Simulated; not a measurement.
**YbSe: how much relativity matters**

What happens to YbSe at a fixed cell under these changes: no relativity; spin-orbit coupling on; point nuclei; inner shells corrected to Dirac's equation?

Computed with an electronic-structure code (DFT, at the level named in each step, unless a step's input says otherwise).

## (1) Starting point

Symmetry: Fm-3m, No. 225, cubic system. The conventional cell has a = 5.867 Å, b = 5.867 Å, c = 5.867 Å, α = 90.00°, β = 90.00°, γ = 90.00°. Yb (site symmetry m-3m) is surrounded by 6 Se at 2.93 Å. Around Se (site symmetry m-3m) lie 6 Yb at 2.93 Å.

As a file:

```xyz
2
Lattice="0.0000 2.9335 2.9335 2.9335 0.0000 2.9335 2.9335 2.9335 0.0000" Properties=species:S:1:pos:R:3 pbc="T T T"
Yb    0.0000    0.0000    0.0000
Se    2.9335    2.9335    2.9335
```

The cell comes from a crystallographic database entry that wasn't checked; take it as a given geometry, which may be far from equilibrium.

Atoms are numbered in the order of the input: Yb1, Se2.

## (2) No relativity, LAPW

File input.yaml:

```yaml
crystal:
  lattice:
    - [0.0, 2.9335, 2.9335]
    - [2.9335, 0.0, 2.9335]
    - [2.9335, 2.9335, 0.0]
  atoms:
    - { symbol: Yb, position: [0.0, 0.0, 0.0] }
    - { symbol: Se, position: [0.5, 0.5, 0.5] }
kpoints:
  mp_grid: { grid: [11, 11, 11] }
  band_path:
    path:
      - [0.0, 0.0, 0.0]
      - [0.5, 0.0, 0.5]
      - [0.625, 0.25, 0.625]
      - [0.375, 0.375, 0.75]
      - [0.0, 0.0, 0.0]
      - [0.5, 0.5, 0.5]
      - [0.5, 0.25, 0.75]
      - [0.5, 0.0, 0.5]
    npoints: 5
scf:
  occupations: { method: fermi_dirac, width: 0.08 }
hamiltonian:
  xc: pbe
  pseudopotentials:
    kind: all_electron
    lapw: { basis_error: 0.001 }
    relativity: none
output:
  forces: true
  stress: true
  eigenvalues: true
```

Standard output (excerpt; [...] marks lines left out):

```text
LAPW: plane waves up to 7.596 Å⁻¹, error target 1.0e-3 eV per atom; Se in spheres of 1.362 Å, 24 of its electrons in bands, Dirac shells []; Yb in spheres of 1.572 Å, 40 of its electrons in bands, Dirac shells []
[...]
Pseudopotentials: kind: all_electron
Pseudopotential: Yb, LAPW, valence charge 40, Schrödinger's equation, point nucleus
Pseudopotential: Se, LAPW, valence charge 24, Schrödinger's equation, point nucleus
Functional definition: PBE
[...]
Crystal: 2 atoms, lattice volume = 50.488 Å³
Basis set: ecut = 219.83788768079359 eV, 339 PW (Γ), exchange–correlation at level 2
Bands: 39, of which v1, the nominal top of the filled ones, is band 32 counted from 1 (31 counted from 0)
Symmetry: 48 space group operations
Space group: Fm-3m (ITA 225), of the structure as read, at distance tolerance 3.7e-5 Å
k-points: 56 of 1331
[...]
SCF iter   1: F=—  HF=-429852.731667 eV  |F-HF|=—  |Δ(HF+E_count)|=         —  Δρ=2.41e-2  dr2=6.12e-1  ethr=9.57e-4  ⟨swp⟩=2.0  Hψ=13218  notcnv=0
[...]
the basis was enlarged: its passes take 540.7 KiB over the memory plan, 1 of 1 planned eigensolver slots
[...]
SCF iter   8: F=-429852.561172 eV  HF=-429852.561172 eV  |F-HF|=2.74e-9  |Δ(HF+E_count)|=   5.43e-8  Δρ=2.27e-6  dr2=1.55e-9  ethr=1.78e-10  ⟨swp⟩=3.0  Hψ=6793  notcnv=0
[...]
NSCF: frozen V_eff on 36 k-points
SCF converged after 8 iterations
Free energy (F): -429852.561172 eV
[...]
E sigma→0 (E₀):  -429852.561166 eV
Entropy (-TS):   -0.000013 eV (-0.007 meV/atom)
Fermi energy:    12.900804 eV
[...]
--- Forces (eV/Å), atoms counted from 1 ---
  atom   1  Yb     0.00000000    -0.00000000    -0.00000000
  atom   2  Se     0.00000000    -0.00000000     0.00000000
[...]
--- Stress (GPa, compression-positive) ---
        7.849922      -0.000000       0.000000
       -0.000000       7.849922       0.000000
        0.000000       0.000000       7.849922
  P = ⅓ Tr σ = 7.8499 GPa (78.499 kbar)
--- Band table (eV; the first three rows and the last of 56) ---
[...]
```

Run time: 17 s. Hardware: 1 thread, shared host.

Read from it: pressure 7.85 GPa; gap 1.13 eV, indirect from Γ to X.

## (3) Spin-orbit coupling on, LAPW

input.yaml, as its differences from that of step 2:

```diff
@@ -25,6 +25,3 @@
   xc: pbe
-  pseudopotentials:
-    kind: all_electron
-    lapw: { basis_error: 0.001 }
-    relativity: none
+  pseudopotentials: { kind: all_electron, lapw: { basis_error: 0.001 } }
 output:
@@ -33 +30,4 @@
   eigenvalues: true
+magnetization:
+  noncollinear: true
+  spin_orbit: true
```

Standard output:

```text
LAPW: plane waves up to 8.062 Å⁻¹, error target 1.0e-3 eV per atom; Dirac's equation on spinors; Se in spheres of 1.309 Å, 24 of its electrons in bands; Yb in spheres of 1.624 Å, 34 of its electrons in bands
Engine: dft
Pseudopotentials: kind: all_electron
Pseudopotential: Yb, LAPW, valence charge 34, Dirac's equation, gaussian nucleus
Pseudopotential: Se, LAPW, valence charge 24, Dirac's equation, gaussian nucleus
Functional definition: PBE
  parameter kappa = 0.804
  parameter beta = 0.06672455060314922
  exchange = pbe_x(kappa = kappa, mu = beta*pi^2/3)
  correlation = pbe_c(beta = beta)
non-collinear run that drives no moment, with spin-orbit: no starting moment large enough to seed its density (crystal.atoms[].spin), no starting occupations that ask for one, no magnetisation constraint and no magnetic field, so the semilocal B_xc is pinned to zero
Crystal: 2 atoms, lattice volume = 50.488 Å³
Basis set: ecut = 247.60602991095277 eV, 459 PW (Γ), exchange–correlation at level 2
Bands: 70, of which v1, the nominal top of the filled ones, is band 58 counted from 1 (57 counted from 0)
Symmetry: 48 space group operations + 48 with time reversal
Magnetic group: BNS 225.117 (UNI 1619), of the structure as read, at distance tolerance 3.7e-5 Å
k-points: 56 of 1331
Non-local potential: Yb, projectors of the file, none
Non-local potential: Se, projectors of the file, none
Initial density: superposition of atomic densities (chi_scale 0.1, normalization cell)
Initial wavefunctions: plane waves of lowest kinetic energy (no species holds an atomic orbital)
Functional: x = pbe(κ = 0.804, μ = 0.2195149727645171), c = pbe(β = 0.06672455060314922)
iter 1 solved again at ethr=8.33e-3 eV; its pass at ethr=1.00e-1 eV (dr2=4.83e0 eV) is discarded
SCF iter   1: F=—  HF=-449120.148777 eV  |F-HF|=—  |Δ(HF+E_count)|=         —  Δρ=6.82e-2  dr2=4.83e0  dr2_m=0.00e0 (ungated)  ethr=8.33e-3  |M|=0.00e0 ∫|m|=0.00e0 μB  β_m=0.30  ⟨swp⟩=2.0  Hψ=43705  notcnv=0
automatic band count: the SCF goes on with 82 bands, as 70 were too few: the levels above may hold too much charge
preconditioner: auto → Kerker (q_TF=auto, 2.792 Å⁻¹)  [metal: Δε(μ)=0.002 eV  Ē_g=12.123 eV  σ=0.080 eV  W_gap=0.01  n_scr=14 (ndim 8)  ℏωp=26.6 eV  f_vac=0.036  D(μ)=13.03/eV (n_scr^D=282)]
spin=Noncollinear: Kerker preconditioning applied to the charge; magnetization (m_x, m_y, m_z) channels mix plain (no charge-response kernel on spin).
iter 2 solved again at ethr=4.84e-4 eV; its pass at ethr=8.33e-3 eV (dr2=2.81e-1 eV) is discarded
SCF iter   2: F=—  HF=-449133.266841 eV  |F-HF|=—  |Δ(HF+E_count)|=    1.31e1  Δρ=2.10e-2  dr2=2.81e-1  dr2_m=0.00e0 (ungated)  ethr=4.84e-4  |M|=0.00e0 ∫|m|=0.00e0 μB  β_m=0.23  ⟨swp⟩=2.0  Hψ=22143  notcnv=0
preconditioner: auto → none  [insulator: Δε(μ)=0.924 eV  Ē_g=19.647 eV  σ=0.080 eV  W_gap=0.99  n_scr=14 (ndim 8)  ℏωp=26.6 eV  f_vac=0.019  D(μ)=0.00/eV (n_scr^D=0)  ε∞_Penn≈2.8]
SCF iter   3: F=—  HF=-449121.038634 eV  |F-HF|=—  |Δ(HF+E_count)|=    1.22e1  Δρ=1.66e-2  dr2=1.92e-1  dr2_m=0.00e0 (ungated)  ethr=4.84e-4  |M|=0.00e0 ∫|m|=0.00e0 μB  β_m=0.30  ⟨swp⟩=2.1  Hψ=13605  notcnv=0
SCF iter   4: F=—  HF=-449117.566233 eV  |F-HF|=—  |Δ(HF+E_count)|=    3.47e0  Δρ=6.91e-3  dr2=3.47e-2  dr2_m=0.00e0 (ungated)  ethr=3.30e-4  |M|=0.00e0 ∫|m|=0.00e0 μB  β_m=0.47  ⟨swp⟩=3.0  Hψ=13844  notcnv=0
SCF iter   5: F=—  HF=-449117.655366 eV  |F-HF|=—  |Δ(HF+E_count)|=         —  Δρ=5.80e-3  dr2=2.54e-2  dr2_m=0.00e0 (ungated)  ethr=5.98e-5  |M|=0.00e0 ∫|m|=0.00e0 μB  β_m=0.47  ⟨swp⟩=2.0  Hψ=12468  notcnv=0
the basis was enlarged: its passes take 11.4 MiB over the memory plan, 1 of 1 planned eigensolver slots
SCF iter   6: F=—  HF=-449117.662570 eV  |F-HF|=—  |Δ(HF+E_count)|=   7.20e-3  Δρ=8.84e-3  dr2=7.06e-2  dr2_m=0.00e0 (ungated)  ethr=4.39e-5  |M|=0.00e0 ∫|m|=0.00e0 μB  β_m=0.35  ⟨swp⟩=2.4  Hψ=13336  notcnv=0
SCF iter   7: F=—  HF=-449117.578682 eV  |F-HF|=—  |Δ(HF+E_count)|=   8.39e-2  Δρ=4.08e-3  dr2=1.51e-2  dr2_m=0.00e0 (ungated)  ethr=4.39e-5  |M|=0.00e0 ∫|m|=0.00e0 μB  β_m=0.68  ⟨swp⟩=2.0  Hψ=11770  notcnv=0
SCF iter   8: F=—  HF=-449117.556029 eV  |F-HF|=—  |Δ(HF+E_count)|=   2.27e-2  Δρ=1.67e-3  dr2=2.55e-3  dr2_m=0.00e0 (ungated)  ethr=2.61e-5  |M|=0.00e0 ∫|m|=0.00e0 μB  β_m=0.68  ⟨swp⟩=2.0  Hψ=12088  notcnv=0
SCF iter   9: F=—  HF=-449117.551849 eV  |F-HF|=—  |Δ(HF+E_count)|=   4.18e-3  Δρ=5.93e-4  dr2=3.21e-4  dr2_m=0.00e0 (ungated)  ethr=4.40e-6  |M|=0.00e0 ∫|m|=0.00e0 μB  β_m=0.62  ⟨swp⟩=2.0  Hψ=12750  notcnv=0
SCF iter  10: F=—  HF=-449117.551237 eV  |F-HF|=—  |Δ(HF+E_count)|=   6.12e-4  Δρ=3.15e-5  dr2=7.46e-7  dr2_m=0.00e0 (ungated)  ethr=5.53e-7  |M|=0.00e0 ∫|m|=0.00e0 μB  β_m=0.68  ⟨swp⟩=2.0  Hψ=12746  notcnv=0
SCF iter  11: F=—  HF=-449117.551240 eV  |F-HF|=—  |Δ(HF+E_count)|=   3.36e-6  Δρ=4.98e-5  dr2=2.17e-6  dr2_m=0.00e0 (ungated)  ethr=1.29e-9  |M|=0.00e0 ∫|m|=0.00e0 μB  β_m=0.68  ⟨swp⟩=2.0  Hψ=12746  notcnv=0
SCF iter  12: F=—  HF=-449117.551236 eV  |F-HF|=—  |Δ(HF+E_count)|=   4.40e-6  Δρ=2.77e-6  dr2=6.86e-9  dr2_m=0.00e0 (ungated)  ethr=1.29e-9  |M|=0.00e0 ∫|m|=0.00e0 μB  β_m=0.63  ⟨swp⟩=2.0  Hψ=12746  notcnv=0
SCF iter  13: F=-449117.551236 eV  HF=-449117.551236 eV  |F-HF|=1.63e-9  |Δ(HF+E_count)|=   1.44e-8  Δρ=4.31e-7  dr2=1.86e-10  dr2_m=0.00e0 (ungated)  ethr=1.18e-11  |M|=0.00e0 ∫|m|=0.00e0 μB  ⟨swp⟩=2.0  Hψ=12746  notcnv=0
SCF 1 converged in 13 iterations: F = -449117.551236 eV  dr2 = 1.86e-10
NSCF: frozen V_eff on 36 k-points
SCF converged after 13 iterations
Magnetization: |M| = 0.0000 μB,  M = (+0.0000, +0.0000, +0.0000) μB
Absolute magnetization: 0.0000 μB (∫|m|)
  site 0: m = (+0.0000, +0.0000, +0.0000) μB, |m| = 0.0000 μB  (R = 1.62 Å)
  site 1: m = (+0.0000, +0.0000, +0.0000) μB, |m| = 0.0000 μB  (R = 1.31 Å)
Free energy (F): -449117.551236 eV
Harris-Foulkes:  -449117.551236 eV  (|F-HF|=1.63e-9)
Internal energy: -449117.496065 eV  (E = F + TS)
E sigma→0 (E₀):  -449117.523650 eV
Entropy (-TS):   -0.055170 eV (-27.585 meV/atom)
Fermi energy:    14.117008 eV
--- Per-component energies (eV) ---
  E_band       = -3051.699425
  E_kinetic    = 493069.413916
  E_xc         = -10416.543254
  E_electrostatic = -931770.366727  (all electrons and nuclei)
  E_smearing   = -0.055170  (= −TS)
  E_closure    = 0.000000  (closes the sum)
  E_atoms      = -449108.324281  (free atoms, spherical and without spin; not in F)
  Σ components = -449117.551236   (vs F -449117.551236, Δ=0.00e0)
  Basis errors (estimates in eV, not in F): energy 2.2e-4 per atom: plane waves 1.7e-4 (9.7e-5 summed), levels above the bands 1.7e-74, relativity 1.6e-8, radial functions 4.7e-5, core shells 2.8e-7; eigenvalues (radial functions only) 1.0e-5; not estimated: angular momenta, meshes, grids; target (lapw.basis_error) 1.0e-3; muffin-tin radii Se 1.309 Å, Yb 1.624 Å
--- Forces (eV/Å), atoms counted from 1 ---
  atom   1  Yb    -0.00000000    -0.00000000     0.00000000
  atom   2  Se    -0.00000000    -0.00000000     0.00000000
  max |Σ_I F_I| component: 1.83e-26 eV/Å
--- Stress (GPa, compression-positive) ---
       -1.109146       0.000000       0.000000
        0.000000      -1.109146      -0.000000
        0.000000      -0.000000      -1.109146
  P = ⅓ Tr σ = -1.1091 GPa (-11.091 kbar)
--- Band table (eV; the first three rows and the last of 56) ---
  k-point 0: bands = ["-194.6901", "-194.6901", "-167.1429", "-167.1429", "-167.1429", "-167.1429", "-157.9725", "-157.9725", "-157.9725", "-157.9725", "-157.9689", "-157.9689", "-138.1568", "-138.1568", "-132.2856", "-132.2856", "-132.2856", "-132.2856", "-37.9703", "-37.9703", "-34.9196", "-34.9196", "-34.9196", "-34.9196", "-34.0276", "-34.0276", "-34.0276", "-34.0276", "-34.0232", "-34.0232", "-14.8270", "-14.8270", "-8.6610", "-8.6610", "-8.6610", "-8.6610", "-0.4467", "-0.4467", "11.0446", "11.0446", "11.3836", "11.3836", "11.3836", "11.3836", "12.4328", "12.4328", "12.7405", "12.7405", "12.7405", "12.7405", "13.7521", "13.7521", "13.9208", "13.9208", "13.9208", "13.9208", "14.0175", "14.0175", "14.4893", "14.4893", "15.2972", "15.2972", "15.2972", "15.2972", "15.4330", "15.4330", "16.2857", "16.2857", "16.2857", "16.2857", "21.1878", "21.1878", "26.3480", "26.3480", "27.2574", "27.2574", "27.2574", "27.2574", "27.5488", "27.5488", "27.9816", "27.9816"]
  k-point 1: bands = ["-194.6901", "-194.6901", "-167.1429", "-167.1429", "-167.1429", "-167.1429", "-157.9725", "-157.9725", "-157.9725", "-157.9725", "-157.9689", "-157.9689", "-138.1568", "-138.1568", "-132.2856", "-132.2856", "-132.2856", "-132.2856", "-37.9701", "-37.9701", "-34.9196", "-34.9196", "-34.9196", "-34.9196", "-34.0276", "-34.0276", "-34.0276", "-34.0276", "-34.0232", "-34.0232", "-14.8294", "-14.8294", "-8.6739", "-8.6739", "-8.6621", "-8.6621", "-0.3814", "-0.3814", "10.7470", "10.7470", "11.1317", "11.1317", "11.2737", "11.2737", "12.4315", "12.4315", "12.6354", "12.6354", "12.6725", "12.6725", "13.7472", "13.7472", "13.8614", "13.8614", "13.8814", "13.8814", "13.9528", "13.9528", "14.9220", "14.9220", "15.4742", "15.4742", "15.4949", "15.4949", "15.6298", "15.6298", "16.5907", "16.5907", "16.6049", "16.6049", "21.5509", "21.5509", "25.2767", "25.2767", "26.3244", "26.3244", "26.5374", "26.5374", "27.7173", "27.7173", "28.1063", "28.1063"]
  k-point 2: bands = ["-194.6901", "-194.6901", "-167.1429", "-167.1429", "-167.1429", "-167.1429", "-157.9725", "-157.9725", "-157.9725", "-157.9725", "-157.9689", "-157.9689", "-138.1568", "-138.1568", "-132.2856", "-132.2856", "-132.2856", "-132.2856", "-37.9693", "-37.9693", "-34.9196", "-34.9196", "-34.9195", "-34.9195", "-34.0276", "-34.0276", "-34.0276", "-34.0276", "-34.0232", "-34.0232", "-14.8356", "-14.8356", "-8.7080", "-8.7080", "-8.6652", "-8.6652", "-0.2011", "-0.2011", "9.8987", "9.8987", "10.7881", "10.7881", "10.9889", "10.9889", "12.4289", "12.4289", "12.5324", "12.5324", "12.5580", "12.5580", "13.7368", "13.7368", "13.8148", "13.8148", "13.8224", "13.8224", "13.8678", "13.8678", "15.1782", "15.1782", "15.9120", "15.9120", "15.9483", "15.9483", "16.6256", "16.6256", "17.3949", "17.3949", "17.4436", "17.4436", "22.3842", "22.3842", "23.8096", "23.8096", "24.8474", "24.8474", "25.1882", "25.1882", "27.7475", "27.7475", "27.9367", "27.9367"]
  k-point 55: bands = ["-194.6901", "-194.6901", "-167.1429", "-167.1429", "-167.1429", "-167.1429", "-157.9725", "-157.9725", "-157.9725", "-157.9725", "-157.9689", "-157.9689", "-138.1568", "-138.1568", "-132.2856", "-132.2856", "-132.2856", "-132.2856", "-37.9660", "-37.9660", "-34.9195", "-34.9195", "-34.9193", "-34.9193", "-34.0275", "-34.0275", "-34.0273", "-34.0273", "-34.0231", "-34.0231", "-14.8640", "-14.8640", "-8.7775", "-8.7775", "-8.7450", "-8.7450", "0.3442", "0.3442", "9.3138", "9.3138", "9.5449", "9.5449", "9.9088", "9.9088", "12.4247", "12.4247", "12.4315", "12.4315", "12.4564", "12.4564", "13.7393", "13.7393", "13.7481", "13.7481", "13.7587", "13.7587", "13.8037", "13.8037", "15.8627", "15.8627", "16.6646", "16.6646", "17.0215", "17.0215", "18.6006", "18.6006", "19.2031", "19.2031", "20.8333", "20.8333", "21.9876", "21.9876", "22.4529", "22.4529", "23.0919", "23.0919", "25.6462", "25.6462", "26.5948", "26.5948", "27.0485", "27.0485"]
```

Run time: 5.1 min. Hardware: 1 thread, shared host.

This run gives: pressure -1.11 GPa; no gap.

At the corners of the path (eV, zero at the Fermi level):

```csv
point,band 55,band 56,band 57,band 58,band 59,band 60,band 61
Γ,-0.20,-0.20,-0.10,-0.10,0.37,0.37,1.18
X,-0.36,-0.36,-0.31,-0.31,-0.21,-0.21,1.85
U,-0.36,-0.36,-0.31,-0.31,0.72,0.72,3.30
K,-0.36,-0.36,-0.31,-0.31,0.72,0.72,3.30
Γ,-0.20,-0.20,-0.10,-0.10,0.37,0.37,1.18
L,-0.36,-0.36,-0.33,-0.33,2.24,2.24,3.65
W,-0.36,-0.36,-0.31,-0.31,2.09,2.09,2.21
X,-0.36,-0.36,-0.31,-0.31,-0.21,-0.21,1.85
```

(Continued in part 2 of 2.)
